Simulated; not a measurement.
# F: energies, forces and stress near the listed structure, part 2 of 2

A set of self-consistent runs on F under swapped elements, distortions that keep the symmetry, to map its energy surface near the listed cell.

DFT PBEsol, scalar-relativistic, plane waves, PAW.

**6. Variant: ecutrho_ratio 6, accuracy high, ecutwfc left out**

input.yaml

```yaml
crystal:
  lattice:
    - [2.833105, -1.7516676, -0.165]
    - [2.833105, 1.7516676, -0.165]
    - [-2.0080826384, 0.0, 7.1553137667]
  atoms:
    - { symbol: F, position: [0.975514144, 0.600785281, 0.1029772846] }
    - { symbol: F, position: [0.399214719, 0.024485856, 0.3970227154] }
    - { symbol: F, position: [0.024485856, 0.399214719, 0.8970227154] }
    - { symbol: F, position: [0.600785281, 0.975514144, 0.6029772846] }
basis:
  ecutrho_ratio: 6
kpoints:
  mp_grid: { grid: [10, 10, 4] }
hamiltonian:
  xc: pbesol
scf:
  occupations: { method: gaussian, width: 0.02 }
output:
  forces: true
  eigenvalues: true
  stress: true
accuracy: high
```

Run with:

```bash
$ dft run input.yaml --threads 1 --pin off --max-ram 1331MiB --backend cpu --events-out ev --progress --plain --runs-dir out
```

The program printed (excerpt; [...] marks lines left out):

```text
Warning: RAYON_NUM_THREADS=1 ignored (pool sized by the plan → 1); use --threads N
[...]
Pseudopotentials: kind: paw
Pseudopotential: F, paw, valence charge 7, recommended cutoff 420 eV (normal), F.paw
Functional definition: PBEsol
[...]
Crystal: 4 atoms, lattice volume = 69.858 Å³
Basis set: ecut = 420 eV, 1367 PW (Γ), exchange–correlation on 64×64×144 points (8 copies of the dense FFT grid, shifted against one another)
Bands: 18, of which v1, the nominal top of the filled ones, is band 14 counted from 1 (13 counted from 0)
Symmetry: 4 space group operations
Space group: C2/c (ITA 15), of the structure as read, at distance tolerance 4.1e-5 Å
k-points: 117 of 400
[...]
SCF iter   1: F=—  HF=-3190.260793 eV  |F-HF|=—  |Δ(HF+E_count)|=         —  Δρ=8.94e-3  dr2=2.55e-2  ethr=1.77e-3  ⟨swp⟩=4.3  Hψ=8647  notcnv=0
[...]
SCF iter   8: F=-3190.256552 eV  HF=-3190.256552 eV  |F-HF|=9.09e-13  |Δ(HF+E_count)|=  2.55e-11  Δρ=4.79e-8  dr2=5.01e-13  ethr=1.00e-12  ⟨swp⟩=4.0  Hψ=6598  notcnv=0
[...]
SCF converged after 8 iterations
Free energy (F): -3190.256552 eV
[...]
E sigma→0 (E₀):  -3190.256552 eV
Fermi energy:    -3.486102 eV
[...]
--- Forces (eV/Å), atoms counted from 1 ---
  atom   1  F     -0.03415833    -0.84428653    -2.72539944
  atom   2  F      0.03415833    -0.84428653     2.72539944
  atom   3  F      0.03415833     0.84428653     2.72539944
  atom   4  F     -0.03415833     0.84428653    -2.72539944
[...]
--- Stress (GPa, compression-positive) ---
        0.087534       0.000000      -0.143920
        0.000000      -1.711662      -0.000000
       -0.143921      -0.000000     -18.376957
  P = ⅓ Tr σ = -6.6670 GPa (-66.670 kbar)
--- Band table (eV; the first three rows and the last of 117) ---
  k-point 0: bands = ["-27.8270", "-27.6870", "-23.2378", "-22.9118", "-10.3253", "-9.5801", "-7.0642", "-7.0013", "-6.9853", "-6.8214", "-4.6579", "-4.6119", "-4.5320", "-4.3391", "-2.6331", "-1.7778", "4.8771", "7.2034"]
[...]
```

Wall time 13 s (1 thread of an x86-64 CPU, shared host); peak memory 0.45 GiB.

```csv
run,ending,energy change,pressure (GPa),gap (eV),force (eV/Å),cycles,time
step 5,converged,0,-6.7,1.71,2.85,6,10 s
variant,converged,0.0 meV/atom,-6.7,1.71,2.85,8,13 s
```

Changing the numerical grids and accuracy level hardly moves the energy: 0.0 meV/atom.

**7. One element swapped, cell strained: F → Br, first probe**

What differs from the listed cell: Br takes all sites of F, and lengths are scaled by 1.663 as a first guess of the size; strain xx, yy, zz, yz, xz, xy = +3.9, +2.7, +6.3, +0.0, +1.7, +0.0 %; atoms moved by 0.03 Å root mean square, at most 0.03 Å.

input.yaml

```yaml
crystal:
  lattice:
    - [4.7526982105, -2.8022055074, 0.0767464211]
    - [4.7526982105, 2.8022055074, 0.0767464211]
    - [-2.4537831034, 0.0, 12.5414563412]
  atoms:
    - { symbol: Br, position: [0.9616918627, 0.6025360743, 0.0960683384] }
    - { symbol: Br, position: [0.3974639257, 0.0383081373, 0.4039316616] }
    - { symbol: Br, position: [0.0383081373, 0.3974639257, 0.9039316616] }
    - { symbol: Br, position: [0.6025360743, 0.9616918627, 0.5960683384] }
basis:
  ecutwfc: 420
kpoints:
  mp_grid: { grid: [4, 4, 2] }
hamiltonian:
  xc: pbesol
scf:
  occupations: { method: gaussian, width: 0.1 }
output:
  forces: true
  stress: true
  eigenvalues: true
```

Run with:

```bash
$ dft run input.yaml --threads 1 --pin off --max-ram 1331MiB --backend cpu --events-out ev --progress --plain --runs-dir out
```

The program printed (excerpt; [...] marks lines left out):

```text
Warning: RAYON_NUM_THREADS=1 ignored (pool sized by the plan → 1); use --threads N
[...]
[... 3 set-up lines as earlier in the session ...]
[...]
Crystal: 4 atoms, lattice volume = 335.111 Å³
Basis set: ecut = 420 eV, 6571 PW (Γ), exchange–correlation on 80×80×180 points (8 copies of the dense FFT grid, shifted against one another)
Bands: 18, of which v1, the nominal top of the filled ones, is band 14 counted from 1 (13 counted from 0)
[... 1 set-up line as earlier in the session ...]
Space group: C2/c (ITA 15), of the structure as read, at distance tolerance 6.9e-5 Å
k-points: 14 of 32
[...]
SCF iter   1: F=—  HF=-10944.300997 eV  |F-HF|=—  |Δ(HF+E_count)|=         —  Δρ=8.33e-4  dr2=1.34e-3  ethr=1.77e-3  ⟨swp⟩=6.2  Hψ=1410  notcnv=0
[...]
SCF iter   6: F=-10944.303753 eV  HF=-10944.303753 eV  |F-HF|=2.17e-9  |Δ(HF+E_count)|=   9.01e-8  Δρ=2.73e-6  dr2=2.21e-8  ethr=3.57e-10  ⟨swp⟩=7.5  Hψ=1260  notcnv=0
[...]
SCF converged after 6 iterations
Free energy (F): -10944.303753 eV
[...]
E sigma→0 (E₀):  -10944.303753 eV
Fermi energy:    -3.316696 eV
[...]
--- Forces (eV/Å), atoms counted from 1 ---
  atom   1  Br    -0.13033876    -0.70781611    -2.16497104
  atom   2  Br     0.13033876    -0.70781611     2.16497104
  atom   3  Br     0.13033876     0.70781611     2.16497104
  atom   4  Br    -0.13033876     0.70781611    -2.16497104
[...]
--- Stress (GPa, compression-positive) ---
       -0.055807       0.000000      -0.275824
        0.000000      -0.592893      -0.000000
       -0.275823      -0.000000      -5.211341
  P = ⅓ Tr σ = -1.9533 GPa (-19.533 kbar)
--- Band table (eV; the first three rows and the last of 14) ---
  k-point 0: bands = ["-18.0311", "-18.0221", "-16.4161", "-16.3986", "-7.2471", "-7.1324", "-5.1560", "-5.1509", "-5.1335", "-5.1262", "-3.9316", "-3.9055", "-3.8773", "-3.8568", "-2.7935", "-2.4749", "1.6977", "2.5422"]
[...]
```

Run time: 9.1 s. Hardware: 1 thread of an x86-64 CPU, shared host; peak memory 0.47 GiB.

**8. One element swapped, cell strained: F → Br**

input.yaml: that of step 7 with these lines changed.

```diff
@@ -13,3 +13,3 @@
 kpoints:
-  mp_grid: { grid: [4, 4, 2] }
+  mp_grid: { grid: [6, 6, 2] }
 hamiltonian:
@@ -17,3 +17,3 @@
 scf:
-  occupations: { method: gaussian, width: 0.1 }
+  occupations: { method: gaussian, width: 0.02 }
 output:
```

Run with:

```bash
$ dft run input.yaml --threads 1 --pin off --max-ram 1331MiB --backend cpu --events-out ev --progress --plain --runs-dir out
```

The program printed (excerpt; [...] marks lines left out):

```text
Warning: RAYON_NUM_THREADS=1 ignored (pool sized by the plan → 1); use --threads N
[...]
[... 3 set-up lines as earlier in the session ...]
[...]
Crystal: 4 atoms, lattice volume = 335.111 Å³
Basis set: ecut = 420 eV, 6571 PW (Γ), exchange–correlation on 80×80×180 points (8 copies of the dense FFT grid, shifted against one another)
Bands: 18, of which v1, the nominal top of the filled ones, is band 14 counted from 1 (13 counted from 0)
[... 2 set-up lines as earlier in the session ...]
k-points: 26 of 72
[...]
SCF iter   1: F=—  HF=-10944.299766 eV  |F-HF|=—  |Δ(HF+E_count)|=         —  Δρ=8.28e-4  dr2=1.31e-3  ethr=1.77e-3  ⟨swp⟩=7.1  Hψ=2671  notcnv=0
[...]
SCF iter   6: F=-10944.303756 eV  HF=-10944.303756 eV  |F-HF|=6.88e-9  |Δ(HF+E_count)|=   1.35e-7  Δρ=2.73e-6  dr2=1.88e-8  ethr=2.49e-10  ⟨swp⟩=3.7  Hψ=2191  notcnv=0
[...]
SCF converged after 6 iterations
Free energy (F): -10944.303756 eV
[...]
E sigma→0 (E₀):  -10944.303756 eV
Fermi energy:    -3.325093 eV
[...]
--- Forces (eV/Å), atoms counted from 1 ---
  atom   1  Br    -0.13033545    -0.70780313    -2.16493525
  atom   2  Br     0.13033545    -0.70780313     2.16493525
  atom   3  Br     0.13033545     0.70780313     2.16493525
  atom   4  Br    -0.13033545     0.70780313    -2.16493525
[...]
--- Stress (GPa, compression-positive) ---
       -0.055867       0.000000      -0.275852
        0.000000      -0.592896      -0.000000
       -0.275852      -0.000000      -5.211351
  P = ⅓ Tr σ = -1.9534 GPa (-19.534 kbar)
--- Band table (eV; the first three rows and the last of 26) ---
  k-point 0: bands = ["-18.0311", "-18.0221", "-16.4161", "-16.3986", "-7.2471", "-7.1324", "-5.1560", "-5.1509", "-5.1335", "-5.1262", "-3.9316", "-3.9055", "-3.8773", "-3.8568", "-2.7935", "-2.4748", "1.6977", "2.5422"]
[...]
```

Wall time 16 s (1 thread of an x86-64 CPU, shared host); peak memory 0.52 GiB.

**9. Changing settings: chi_scale 0.0, scf.algorithm density_mixing**

input.yaml: that of step 8 with these lines changed.

```diff
@@ -18,5 +18,7 @@
   occupations: { method: gaussian, width: 0.02 }
+  initial_density: { chi_scale: 0.0 }
+  algorithm: density_mixing
 output:
   forces: true
+  eigenvalues: true
   stress: true
-  eigenvalues: true
```

Run with:

```bash
$ dft run input.yaml --threads 1 --pin off --max-ram 1331MiB --backend cpu --events-out ev --progress --plain --runs-dir out
```

The program printed (excerpt; [...] marks lines left out):

```text
Warning: RAYON_NUM_THREADS=1 ignored (pool sized by the plan → 1); use --threads N
[...]
[... 3 set-up lines as earlier in the session ...]
[...]
Crystal: 4 atoms, lattice volume = 335.111 Å³
Basis set: ecut = 420 eV, 6571 PW (Γ), exchange–correlation on 80×80×180 points (8 copies of the dense FFT grid, shifted against one another)
Bands: 18, of which v1, the nominal top of the filled ones, is band 14 counted from 1 (13 counted from 0)
[... 2 set-up lines as earlier in the session ...]
k-points: 26 of 72
[...]
SCF iter   1: F=—  HF=-10945.037468 eV  |F-HF|=—  |Δ(HF+E_count)|=         —  Δρ=2.70e-2  dr2=1.78e0  ethr=3.10e-3  ⟨swp⟩=6.9  Hψ=2510  notcnv=0
[...]
SCF iter   7: F=-10944.303756 eV  HF=-10944.303756 eV  |F-HF|=4.75e-8  |Δ(HF+E_count)|=   1.85e-6  Δρ=3.01e-6  dr2=4.31e-8  ethr=3.57e-10  ⟨swp⟩=7.7  Hψ=2556  notcnv=0
[...]
SCF converged after 7 iterations
Free energy (F): -10944.303756 eV
[...]
E sigma→0 (E₀):  -10944.303756 eV
Fermi energy:    -3.325011 eV
[...]
--- Forces (eV/Å), atoms counted from 1 ---
  atom   1  Br    -0.13033485    -0.70779433    -2.16489227
  atom   2  Br     0.13033485    -0.70779433     2.16489227
  atom   3  Br     0.13033485     0.70779433     2.16489227
  atom   4  Br    -0.13033485     0.70779433    -2.16489227
[...]
--- Stress (GPa, compression-positive) ---
       -0.055887       0.000000      -0.275851
        0.000000      -0.592915      -0.000000
       -0.275852      -0.000000      -5.211292
  P = ⅓ Tr σ = -1.9534 GPa (-19.534 kbar)
--- Band table (eV; the first three rows and the last of 26) ---
  k-point 0: bands = ["-18.0310", "-18.0220", "-16.4160", "-16.3985", "-7.2469", "-7.1322", "-5.1559", "-5.1509", "-5.1334", "-5.1262", "-3.9315", "-3.9055", "-3.8772", "-3.8567", "-2.7933", "-2.4747", "1.6977", "2.5423"]
[...]
```

It took 15 s on 1 thread of an x86-64 CPU, shared host; peak memory 0.51 GiB.

```csv
run,ending,energy change,pressure (GPa),gap (eV),force (eV/Å),cycles,time
step 8,converged,0,-2.0,1.06,2.28,6,16 s
variant,converged,0.0 meV/atom,-2.0,1.06,2.28,7,15 s
```

Same state: the changed start and solver leaves the energy within 0.5 meV/atom. Cost: 7 SCF cycles against 6.

**10. Summary of results**

The summary covers parts 1 to 2.

```
step                                        case  energy (meV/atom)  pressure (GPa)  largest force (eV/Å)  gap on the mesh (eV)
   3  one element swapped, cell strained: F → Br                n/a            -2.4                  2.34                  0.84
   4             a change within the space group               +0.0           -11.1                  3.90                  0.89
   5             a change within the space group             -206.5            -6.7                  2.85                  1.71
   8  one element swapped, cell strained: F → Br                n/a            -2.0                  2.28                  1.06
```

Energies are counted from step 4, with the smearing taken to zero. Other atoms or functionals have another zero of energy (n/a). 

**Reading.** Among the distorted cells of the listed formula and level the largest force, 3.90 eV/Å, comes in step 4, shared by 4 atoms. Among the distorted cells of the listed formula and level the gap runs from 0.89 eV to 1.71 eV.

The gaps are Kohn-Sham values of a semilocal functional, not quasiparticle or optical gaps. Such gaps usually fall short of the measured ones.
